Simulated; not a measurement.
# ZrH₄ (triplet): PBE, r2SCAN, PBE0, B3LYP, CAM-B3LYP over vertical spin and charge gaps and displaced geometries, def2-SVP

How well do these functionals follow the top wave-function level for ZrH₄ (triplet) over vertical spin and charge gaps and displaced geometries?

Method: def2-SVP, all electrons in the functionals; program: unnamed code, Gaussian basis.

Plan: PBE, r2SCAN, PBE0, B3LYP, CAM-B3LYP, at charge 0, triplet; charge 0, singlet; charge 0, quintet; charge 1, doublet; charge 1, quartet; displaced geometry v1; displaced geometry v2 (not every functional at every point).

38 further runs of the same task are left out: 18 for a known fault of the program, 6 that didn't finish, 14 set aside as unsound or not needed. Runs told in other sessions of the task aren't counted.

### Step 1. The geometry

The geometry is a PBE0/def2-TZVP stationary point (not a proven minimum). No spin-orbit coupling is included. Elements past krypton take def2 core potentials.

5 atoms, charge 0, spin multiplicity 3.

Atoms are counted from 1 here; the program's logs count them from 0.

Bond lengths: Zr1–H2 1.937 Å, Zr1–H3 1.937 Å, Zr1–H4 1.937 Å, Zr1–H5 1.937 Å. Angles: H2–Zr1–H3 129.6°, H2–Zr1–H4 27.6°, H2–Zr1–H5 138.7°, H3–Zr1–H4 138.7°, H3–Zr1–H5 27.6°, H4–Zr1–H5 129.6°.

Geometry (Å):

```xyz
5
H4Zr
Zr    0.00000    0.02890    0.00000
H     0.46256   -0.65385   -1.75216
H     0.46256   -0.65385    1.75216
H    -0.46256   -0.65385   -1.75216
H    -0.46256   -0.65385    1.75216
```

No dispersion term is added. B3LYP takes the VWN-RPA correlation.

The geometry shown and the zero of energy belong to the point charge 0, triplet. The yardstick, UCCSD(T), and other wave-function levels (R restricted, U unrestricted, valence and pair active spaces) come from earlier runs.

### Step 2. PBE, charge 0, triplet

in.yaml reads:

```yaml
crystal:
  periodic: [false, false, false]
  atoms:
    - {symbol: Zr, position_ang: [0.000000, 0.028898, 0.000000]}
    - {symbol: H, position_ang: [0.462564, -0.653853, -1.752161]}
    - {symbol: H, position_ang: [0.462564, -0.653853, 1.752161]}
    - {symbol: H, position_ang: [-0.462564, -0.653853, -1.752161]}
    - {symbol: H, position_ang: [-0.462564, -0.653853, 1.752161]}
basis:
  gaussian: {orbitals: def2-SVP}
magnetization: {spin_polarized: true, initial_magnetization: 2}
hamiltonian: {xc: {name: PBE}}
output: {orbitals: {seedname: orbitals}}
```

Run with:

```sh
$ dft run in.yaml --threads 1 --pin off --events-out ev --progress --plain --max-ram 2393MiB
```

What it wrote, shortened:

```text
Functional definition: PBE
  name "PBE"
  cite "Perdew, Burke & Ernzerhof, Phys. Rev. Lett. 77, 3865 (1996) doi:10.1103/PhysRevLett.77.3865"
  parent pbe
[...]
510 factors; their error is unknown
[...]
mean field -1339.87207520 eV, -49.2393905656 hartree, gradient 9.7e-6 eV, S^2 2.001049; 17 other end points of the search recorded, 0 dependent functions left out
reference -1339.87213658 eV, -49.2393928213 hartree; 9, 7 occupied and 42, 44 virtual orbitals, 510 factors
Total energy: -1339.87213658 eV, -49.2393928213 hartree
```

Wall time 19 s (1 thread of Arm Neoverse V1, shared host).

From the report: ⟨S²⟩ of the determinant 2.001 (pure triplet: 2.00).

### Step 3. PBE, charge 0, singlet

in.yaml: that of step 2 with these lines changed.

```diff
@@ -10,3 +10,3 @@
   gaussian: {orbitals: def2-SVP}
-magnetization: {spin_polarized: true, initial_magnetization: 2}
+magnetization: {spin_polarized: true, initial_magnetization: 0}
 hamiltonian: {xc: {name: PBE}}
```

The command is unchanged.

What it wrote, shortened:

```text
Functional definition: PBE
  name "PBE"
  cite "Perdew, Burke & Ernzerhof, Phys. Rev. Lett. 77, 3865 (1996) doi:10.1103/PhysRevLett.77.3865"
  parent pbe
[...]
510 factors; their error is unknown
[...]
mean field -1339.77966074 eV, -49.2359943969 hartree, gradient 1.2e-5 eV, S^2 0.960236; 9 other end points of the search recorded, 0 dependent functions left out
reference -1339.77971689 eV, -49.2359964605 hartree; 8, 8 occupied and 43, 43 virtual orbitals, 510 factors
Total energy: -1339.77971689 eV, -49.2359964605 hartree
```

It took 24 s on 1 thread of Arm Neoverse V1, shared host.

From the report: ⟨S²⟩ of the determinant 0.960 (pure singlet: 0.00). The determinant of PBE (⟨S²⟩ 0.96) is far from a pure spin state, so its energy mixes those of several spin states; that is harmless only where they are near-degenerate.

From charge 0, triplet: +0.092 eV.

### Step 4. PBE, charge 0, quintet

in.yaml: that of step 3 with these lines changed.

```diff
@@ -10,3 +10,3 @@
   gaussian: {orbitals: def2-SVP}
-magnetization: {spin_polarized: true, initial_magnetization: 0}
+magnetization: {spin_polarized: true, initial_magnetization: 4}
 hamiltonian: {xc: {name: PBE}}
```

Launched as before.

What it wrote, shortened:

```text
Functional definition: PBE
  name "PBE"
  cite "Perdew, Burke & Ernzerhof, Phys. Rev. Lett. 77, 3865 (1996) doi:10.1103/PhysRevLett.77.3865"
  parent pbe
[...]
510 factors; their error is unknown
[...]
mean field -1339.41002579 eV, -49.2224105632 hartree, gradient 8.2e-6 eV, S^2 6.001738; 17 other end points of the search recorded, 0 dependent functions left out
reference -1339.41008773 eV, -49.2224128393 hartree; 10, 6 occupied and 41, 45 virtual orbitals, 510 factors
Total energy: -1339.41008773 eV, -49.2224128393 hartree
```

It took 17 s on 1 thread of Arm Neoverse V1, shared host.

From the report: ⟨S²⟩ of the determinant 6.002 (pure quintet: 6.00).

From charge 0, triplet: +0.462 eV.

### Step 5. PBE, charge 1, doublet

in.yaml: that of step 4 with these lines changed.

```diff
@@ -10,3 +10,4 @@
   gaussian: {orbitals: def2-SVP}
-magnetization: {spin_polarized: true, initial_magnetization: 4}
+total_charge: 1
+magnetization: {spin_polarized: true, initial_magnetization: 1}
 hamiltonian: {xc: {name: PBE}}
```

Launched as before.

What it wrote, shortened:

```text
Functional definition: PBE
  name "PBE"
  cite "Perdew, Burke & Ernzerhof, Phys. Rev. Lett. 77, 3865 (1996) doi:10.1103/PhysRevLett.77.3865"
  parent pbe
[...]
510 factors; their error is unknown
[...]
mean field -1333.48336025 eV, -49.0046096216 hartree, gradient 6.2e-6 eV, S^2 0.800910; 25 other end points of the search recorded, 0 dependent functions left out
reference -1333.48340349 eV, -49.0046112108 hartree; 8, 7 occupied and 43, 44 virtual orbitals, 510 factors
Total energy: -1333.48340349 eV, -49.0046112108 hartree
```

Wall time 39 s (1 thread of Arm Neoverse V1, shared host).

From the report: ⟨S²⟩ of the determinant 0.801 (pure doublet: 0.75).

From charge 0, triplet: +6.389 eV.

### Step 6. PBE, charge 1, quartet

in.yaml: that of step 5 with these lines changed.

```diff
@@ -11,3 +11,3 @@
 total_charge: 1
-magnetization: {spin_polarized: true, initial_magnetization: 1}
+magnetization: {spin_polarized: true, initial_magnetization: 3}
 hamiltonian: {xc: {name: PBE}}
```

Same command.

What it wrote, shortened:

```text
Functional definition: PBE
  name "PBE"
  cite "Perdew, Burke & Ernzerhof, Phys. Rev. Lett. 77, 3865 (1996) doi:10.1103/PhysRevLett.77.3865"
  parent pbe
[...]
510 factors; their error is unknown
[...]
mean field -1333.42372540 eV, -49.0024180815 hartree, gradient 1.2e-5 eV, S^2 3.752047; 17 other end points of the search recorded, 0 dependent functions left out
reference -1333.42378357 eV, -49.0024202191 hartree; 9, 6 occupied and 42, 45 virtual orbitals, 510 factors
Total energy: -1333.42378357 eV, -49.0024202191 hartree
```

It took 16 s on 1 thread of Arm Neoverse V1, shared host.

From the report: ⟨S²⟩ of the determinant 3.752 (pure quartet: 3.75).

From charge 0, triplet: +6.448 eV.

### Step 7. PBE, displaced geometry v1

in.yaml reads:

```yaml
crystal:
  periodic: [false, false, false]
  atoms:
    - {symbol: Zr, position_ang: [0.001136, 0.028856, 0.001739]}
    - {symbol: H, position_ang: [0.462867, -0.670037, -1.761575]}
    - {symbol: H, position_ang: [0.510831, -0.610727, 1.700134]}
    - {symbol: H, position_ang: [-0.517074, -0.673541, -1.774386]}
    - {symbol: H, position_ang: [-0.559458, -0.657362, 1.678447]}
basis:
  gaussian: {orbitals: def2-SVP}
magnetization: {spin_polarized: true, initial_magnetization: 2}
hamiltonian: {xc: {name: PBE}}
output: {orbitals: {seedname: orbitals}}
```

The command is unchanged.

What it wrote, shortened:

```text
Functional definition: PBE
  name "PBE"
  cite "Perdew, Burke & Ernzerhof, Phys. Rev. Lett. 77, 3865 (1996) doi:10.1103/PhysRevLett.77.3865"
  parent pbe
[...]
510 factors; their error is unknown
[...]
mean field -1339.90346497 eV, -49.2405441183 hartree, gradient 1.1e-5 eV, S^2 2.002165; 8 other end points of the search recorded, 0 dependent functions left out
reference -1339.90352617 eV, -49.2405463674 hartree; 9, 7 occupied and 42, 44 virtual orbitals, 510 factors
Total energy: -1339.90352617 eV, -49.2405463674 hartree
```

Wall time 5.5 s (1 thread of Arm Neoverse V1, shared host).

From the report: ⟨S²⟩ of the determinant 2.002 (pure triplet: 2.00).

From charge 0, triplet: -0.031 eV.

### Step 8. PBE, displaced geometry v2

in.yaml reads:

```yaml
crystal:
  periodic: [false, false, false]
  atoms:
    - {symbol: Zr, position_ang: [0.003878, 0.030945, 0.000472]}
    - {symbol: H, position_ang: [0.301568, -0.643432, -1.740095]}
    - {symbol: H, position_ang: [0.378188, -0.675856, 1.756047]}
    - {symbol: H, position_ang: [-0.463831, -0.731126, -1.730061]}
    - {symbol: H, position_ang: [-0.566890, -0.750259, 1.671378]}
basis:
  gaussian: {orbitals: def2-SVP}
magnetization: {spin_polarized: true, initial_magnetization: 2}
hamiltonian: {xc: {name: PBE}}
output: {orbitals: {seedname: orbitals}}
```

Launched as before.

What it wrote, shortened:

```text
Functional definition: PBE
  name "PBE"
  cite "Perdew, Burke & Ernzerhof, Phys. Rev. Lett. 77, 3865 (1996) doi:10.1103/PhysRevLett.77.3865"
  parent pbe
[...]
510 factors; their error is unknown
[...]
mean field -1339.61281910 eV, -49.2298630799 hartree, gradient 1.4e-5 eV, S^2 2.006362; 10 other end points of the search recorded, 0 dependent functions left out
reference -1339.61287852 eV, -49.2298652632 hartree; 9, 7 occupied and 42, 44 virtual orbitals, 510 factors
Total energy: -1339.61287852 eV, -49.2298652632 hartree
```

Wall time 9 s (1 thread of Arm Neoverse V1, shared host).

From the report: ⟨S²⟩ of the determinant 2.006 (pure triplet: 2.00).

From charge 0, triplet: +0.259 eV.

### Step 9. r2SCAN, charge 0, triplet

in.yaml reads:

```yaml
crystal:
  periodic: [false, false, false]
  atoms:
    - {symbol: Zr, position_ang: [0.000000, 0.028898, 0.000000]}
    - {symbol: H, position_ang: [0.462564, -0.653853, -1.752161]}
    - {symbol: H, position_ang: [0.462564, -0.653853, 1.752161]}
    - {symbol: H, position_ang: [-0.462564, -0.653853, -1.752161]}
    - {symbol: H, position_ang: [-0.462564, -0.653853, 1.752161]}
basis:
  gaussian: {orbitals: def2-SVP}
magnetization: {spin_polarized: true, initial_magnetization: 2}
hamiltonian: {xc: {name: r2SCAN}}
```

Same command.

What it wrote, shortened:

```text
Functional definition: r2SCAN
  name "r2SCAN"
  cite "Furness, Kaplan, Ning, Perdew & Sun, J. Phys. Chem. Lett. 11, 8208 (2020) doi:10.1021/acs.jpclett.0c02405"
  cite "Furness, Kaplan, Ning, Perdew & Sun, J. Phys. Chem. Lett. 11, 9248 (2020) doi:10.1021/acs.jpclett.0c03077"
  parent r2scan
[...]
510 factors; their error is unknown
[...]
mean field -1340.36165705 eV, -49.2573823669 hartree, gradient 3.1e-6 eV, S^2 2.001957; 14 other end points of the search recorded, 0 dependent functions left out
reference -1340.36168606 eV, -49.2573834329 hartree; 9, 7 occupied and 42, 44 virtual orbitals, 510 factors
Total energy: -1340.36168606 eV, -49.2573834329 hartree
```

Wall time 43 s (1 thread of Arm Neoverse V1, shared host).

From the report: ⟨S²⟩ of the determinant 2.002 (pure triplet: 2.00).

### Step 10. r2SCAN, charge 0, singlet

in.yaml: that of step 9 with these lines changed.

```diff
@@ -10,3 +10,4 @@
   gaussian: {orbitals: def2-SVP}
-magnetization: {spin_polarized: true, initial_magnetization: 2}
+magnetization: {spin_polarized: true, initial_magnetization: 0}
 hamiltonian: {xc: {name: r2SCAN}}
+output: {forces: true}
```

The command is unchanged.

What it wrote:

```text
Functional definition: r2SCAN
  name "r2SCAN"
  cite "Furness, Kaplan, Ning, Perdew & Sun, J. Phys. Chem. Lett. 11, 8208 (2020) doi:10.1021/acs.jpclett.0c02405"
  cite "Furness, Kaplan, Ning, Perdew & Sun, J. Phys. Chem. Lett. 11, 9248 (2020) doi:10.1021/acs.jpclett.0c03077"
  parent r2scan
  parameter k0 = 0.174
  parameter k1 = 0.065
  parameter a1 = 4.9479
  exchange = r2scan_x(k0 = k0, k1 = k1, a1 = a1)
  correlation = r2scan_c
510 factors; their error is unknown
mean field evaluation 1: about -1337.3087 eV, gradient 1.4e1 eV
mean field evaluation 2: about -1334.6084 eV, gradient 2.4e1 eV
mean field evaluation 4: about -1339.2447 eV, gradient 4.8e0 eV
mean field evaluation 8: about -1339.4229 eV, gradient 2.2e-1 eV
mean field evaluation 16: about -1339.4049 eV, gradient 8.9e-3 eV
mean field evaluation 32: about -1340.1909 eV, gradient 6.4e-6 eV
mean field evaluation 64: about -1339.5881 eV, gradient 4.4e0 eV
mean field evaluation 96: about -1339.8462 eV, gradient 3.5e-4 eV
mean field evaluation 128: about -1339.8465 eV, gradient 3.7e-1 eV
mean field evaluation 160: about -1339.9957 eV, gradient 1.6e-1 eV
mean field -1340.19085497 eV, -49.2511055060 hartree, gradient 5.4e-6 eV, S^2 1.000254; 6 other end points of the search recorded, 0 dependent functions left out
the calculation of the forces begins
reference -1340.19088690 eV, -49.2511066795 hartree; 8, 8 occupied and 43, 43 virtual orbitals, 510 factors
Total energy: -1340.19088690 eV, -49.2511066795 hartree
Atom 0 at     0.000000     0.028898     0.000000 Å, force    -0.000003    -0.257959    -0.000000 eV/Å
Atom 1 at     0.462564    -0.653853    -1.752161 Å, force     0.119904     0.064491    -0.074244 eV/Å
Atom 2 at     0.462564    -0.653853     1.752161 Å, force     0.119904     0.064491     0.074244 eV/Å
Atom 3 at    -0.462564    -0.653853    -1.752161 Å, force    -0.119902     0.064489    -0.074243 eV/Å
Atom 4 at    -0.462564    -0.653853     1.752161 Å, force    -0.119902     0.064489     0.074243 eV/Å
Dipole moment:    -0.000001     0.213448    -0.000000 e Å
```

Run time: 50 s. Hardware: 1 thread of Arm Neoverse V1, shared host.

From the report: ⟨S²⟩ of the determinant 1.000 (pure singlet: 0.00). The determinant of r2SCAN (⟨S²⟩ 1.00) is far from a pure spin state, so its energy mixes those of several spin states; that is harmless only where they are near-degenerate.

From charge 0, triplet: +0.171 eV.

### Step 11. r2SCAN, charge 0, quintet

in.yaml: that of step 10 with these lines changed.

```diff
@@ -10,4 +10,3 @@
   gaussian: {orbitals: def2-SVP}
-magnetization: {spin_polarized: true, initial_magnetization: 0}
+magnetization: {spin_polarized: true, initial_magnetization: 4}
 hamiltonian: {xc: {name: r2SCAN}}
-output: {forces: true}
```

Same command.

What it wrote, shortened:

```text
Functional definition: r2SCAN
  name "r2SCAN"
  cite "Furness, Kaplan, Ning, Perdew & Sun, J. Phys. Chem. Lett. 11, 8208 (2020) doi:10.1021/acs.jpclett.0c02405"
  cite "Furness, Kaplan, Ning, Perdew & Sun, J. Phys. Chem. Lett. 11, 9248 (2020) doi:10.1021/acs.jpclett.0c03077"
  parent r2scan
[...]
510 factors; their error is unknown
[...]
mean field -1340.05848032 eV, -49.2462408274 hartree, gradient 2.5e-6 eV, S^2 6.003206; 15 other end points of the search recorded, 0 dependent functions left out
reference -1340.05851186 eV, -49.2462419864 hartree; 10, 6 occupied and 41, 45 virtual orbitals, 510 factors
Total energy: -1340.05851186 eV, -49.2462419864 hartree
```

It took 34 s on 1 thread of Arm Neoverse V1, shared host.

From the report: ⟨S²⟩ of the determinant 6.003 (pure quintet: 6.00).

From charge 0, triplet: +0.303 eV.

### Step 12. r2SCAN, charge 1, doublet

in.yaml: that of step 11 with these lines changed.

```diff
@@ -10,3 +10,4 @@
   gaussian: {orbitals: def2-SVP}
-magnetization: {spin_polarized: true, initial_magnetization: 4}
+total_charge: 1
+magnetization: {spin_polarized: true, initial_magnetization: 1}
 hamiltonian: {xc: {name: r2SCAN}}
```

Launched as before.

What it wrote, shortened:

```text
Functional definition: r2SCAN
  name "r2SCAN"
  cite "Furness, Kaplan, Ning, Perdew & Sun, J. Phys. Chem. Lett. 11, 8208 (2020) doi:10.1021/acs.jpclett.0c02405"
  cite "Furness, Kaplan, Ning, Perdew & Sun, J. Phys. Chem. Lett. 11, 9248 (2020) doi:10.1021/acs.jpclett.0c03077"
  parent r2scan
[...]
510 factors; their error is unknown
[...]
mean field -1333.99465310 eV, -49.0233992874 hartree, gradient 5.2e-6 eV, S^2 1.102483; 28 other end points of the search recorded, 0 dependent functions left out
reference -1333.99466844 eV, -49.0233998510 hartree; 8, 7 occupied and 43, 44 virtual orbitals, 510 factors
Total energy: -1333.99466844 eV, -49.0233998510 hartree
```

It took 1.8 min on 1 thread of Arm Neoverse V1, shared host.

From the report: ⟨S²⟩ of the determinant 1.102 (pure doublet: 0.75).

From charge 0, triplet: +6.367 eV.

### Step 13. r2SCAN, charge 1, quartet

in.yaml: that of step 12 with these lines changed.

```diff
@@ -11,3 +11,3 @@
 total_charge: 1
-magnetization: {spin_polarized: true, initial_magnetization: 1}
+magnetization: {spin_polarized: true, initial_magnetization: 3}
 hamiltonian: {xc: {name: r2SCAN}}
```

The command is unchanged.

What it wrote, shortened:

```text
Functional definition: r2SCAN
  name "r2SCAN"
  cite "Furness, Kaplan, Ning, Perdew & Sun, J. Phys. Chem. Lett. 11, 8208 (2020) doi:10.1021/acs.jpclett.0c02405"
  cite "Furness, Kaplan, Ning, Perdew & Sun, J. Phys. Chem. Lett. 11, 9248 (2020) doi:10.1021/acs.jpclett.0c03077"
  parent r2scan
[...]
510 factors; their error is unknown
[...]
mean field -1334.10423217 eV, -49.0274262441 hartree, gradient 1.6e-5 eV, S^2 3.754612; 11 other end points of the search recorded, 0 dependent functions left out
reference -1334.10425167 eV, -49.0274269605 hartree; 9, 6 occupied and 42, 45 virtual orbitals, 510 factors
Total energy: -1334.10425167 eV, -49.0274269605 hartree
```

Run time: 26 s. Hardware: 1 thread of Arm Neoverse V1, shared host.

From the report: ⟨S²⟩ of the determinant 3.755 (pure quartet: 3.75).

From charge 0, triplet: +6.257 eV.

### Step 14. r2SCAN, displaced geometry v1

in.yaml reads:

```yaml
crystal:
  periodic: [false, false, false]
  atoms:
    - {symbol: Zr, position_ang: [0.001136, 0.028856, 0.001739]}
    - {symbol: H, position_ang: [0.462867, -0.670037, -1.761575]}
    - {symbol: H, position_ang: [0.510831, -0.610727, 1.700134]}
    - {symbol: H, position_ang: [-0.517074, -0.673541, -1.774386]}
    - {symbol: H, position_ang: [-0.559458, -0.657362, 1.678447]}
basis:
  gaussian: {orbitals: def2-SVP}
magnetization: {spin_polarized: true, initial_magnetization: 2}
hamiltonian: {xc: {name: r2SCAN}}
```

The command is unchanged.

What it wrote, shortened:

```text
Functional definition: r2SCAN
  name "r2SCAN"
  cite "Furness, Kaplan, Ning, Perdew & Sun, J. Phys. Chem. Lett. 11, 8208 (2020) doi:10.1021/acs.jpclett.0c02405"
  cite "Furness, Kaplan, Ning, Perdew & Sun, J. Phys. Chem. Lett. 11, 9248 (2020) doi:10.1021/acs.jpclett.0c03077"
  parent r2scan
[...]
510 factors; their error is unknown
[...]
mean field -1340.36738688 eV, -49.2575929343 hartree, gradient 2.6e-5 eV, S^2 2.005658; 10 other end points of the search recorded, 0 dependent functions left out
reference -1340.36741634 eV, -49.2575940170 hartree; 9, 7 occupied and 42, 44 virtual orbitals, 510 factors
Total energy: -1340.36741634 eV, -49.2575940170 hartree
```

It took 11 s on 1 thread of Arm Neoverse V1, shared host.

From the report: ⟨S²⟩ of the determinant 2.006 (pure triplet: 2.00).

From charge 0, triplet: -0.006 eV.

### Step 15. r2SCAN, displaced geometry v2

in.yaml reads:

```yaml
crystal:
  periodic: [false, false, false]
  atoms:
    - {symbol: Zr, position_ang: [0.003878, 0.030945, 0.000472]}
    - {symbol: H, position_ang: [0.301568, -0.643432, -1.740095]}
    - {symbol: H, position_ang: [0.378188, -0.675856, 1.756047]}
    - {symbol: H, position_ang: [-0.463831, -0.731126, -1.730061]}
    - {symbol: H, position_ang: [-0.566890, -0.750259, 1.671378]}
basis:
  gaussian: {orbitals: def2-SVP}
magnetization: {spin_polarized: true, initial_magnetization: 2}
hamiltonian: {xc: {name: r2SCAN}}
```

Same command.

What it wrote, shortened:

```text
Functional definition: r2SCAN
  name "r2SCAN"
  cite "Furness, Kaplan, Ning, Perdew & Sun, J. Phys. Chem. Lett. 11, 8208 (2020) doi:10.1021/acs.jpclett.0c02405"
  cite "Furness, Kaplan, Ning, Perdew & Sun, J. Phys. Chem. Lett. 11, 9248 (2020) doi:10.1021/acs.jpclett.0c03077"
  parent r2scan
[...]
510 factors; their error is unknown
[...]
mean field -1340.12748844 eV, -49.2487768292 hartree, gradient 5.0e-6 eV, S^2 2.092397; 10 other end points of the search recorded, 0 dependent functions left out
reference -1340.12751971 eV, -49.2487779783 hartree; 9, 7 occupied and 42, 44 virtual orbitals, 510 factors
Total energy: -1340.12751971 eV, -49.2487779783 hartree
```

Wall time 28 s (1 thread of Arm Neoverse V1, shared host).

From the report: ⟨S²⟩ of the determinant 2.092 (pure triplet: 2.00).

From charge 0, triplet: +0.234 eV.

### Step 16. PBE0, charge 0, triplet

in.yaml reads:

```yaml
crystal:
  periodic: [false, false, false]
  atoms:
    - {symbol: Zr, position_ang: [0.000000, 0.028898, 0.000000]}
    - {symbol: H, position_ang: [0.462564, -0.653853, -1.752161]}
    - {symbol: H, position_ang: [0.462564, -0.653853, 1.752161]}
    - {symbol: H, position_ang: [-0.462564, -0.653853, -1.752161]}
    - {symbol: H, position_ang: [-0.462564, -0.653853, 1.752161]}
basis:
  gaussian: {orbitals: def2-SVP}
magnetization: {spin_polarized: true, initial_magnetization: 2}
hamiltonian: {xc: {name: PBE0}}
output: {orbitals: {seedname: orbitals}}
```

Launched as before.

What it wrote, shortened:

```text
Functional definition: PBE0
  name "PBE0"
  cite "Adamo & Barone, J. Chem. Phys. 110, 6158 (1999) doi:10.1063/1.478522"
  cite "Perdew, Burke & Ernzerhof, Phys. Rev. Lett. 77, 3865 (1996) doi:10.1103/PhysRevLett.77.3865"
  parent pbe
[...]
585 factors; their error is unknown
[...]
mean field -1339.25042847 eV, -49.2165454697 hartree, gradient 8.9e-6 eV, S^2 2.001217; 3 other end points of the search recorded, 0 dependent functions left out
reference -1339.25047463 eV, -49.2165471662 hartree; 9, 7 occupied and 42, 44 virtual orbitals, 585 factors
Total energy: -1339.25047463 eV, -49.2165471662 hartree
```

Wall time 4.4 s (1 thread of Arm Neoverse V1, shared host).

From the report: ⟨S²⟩ of the determinant 2.001 (pure triplet: 2.00).

[end of part 1 of 3]
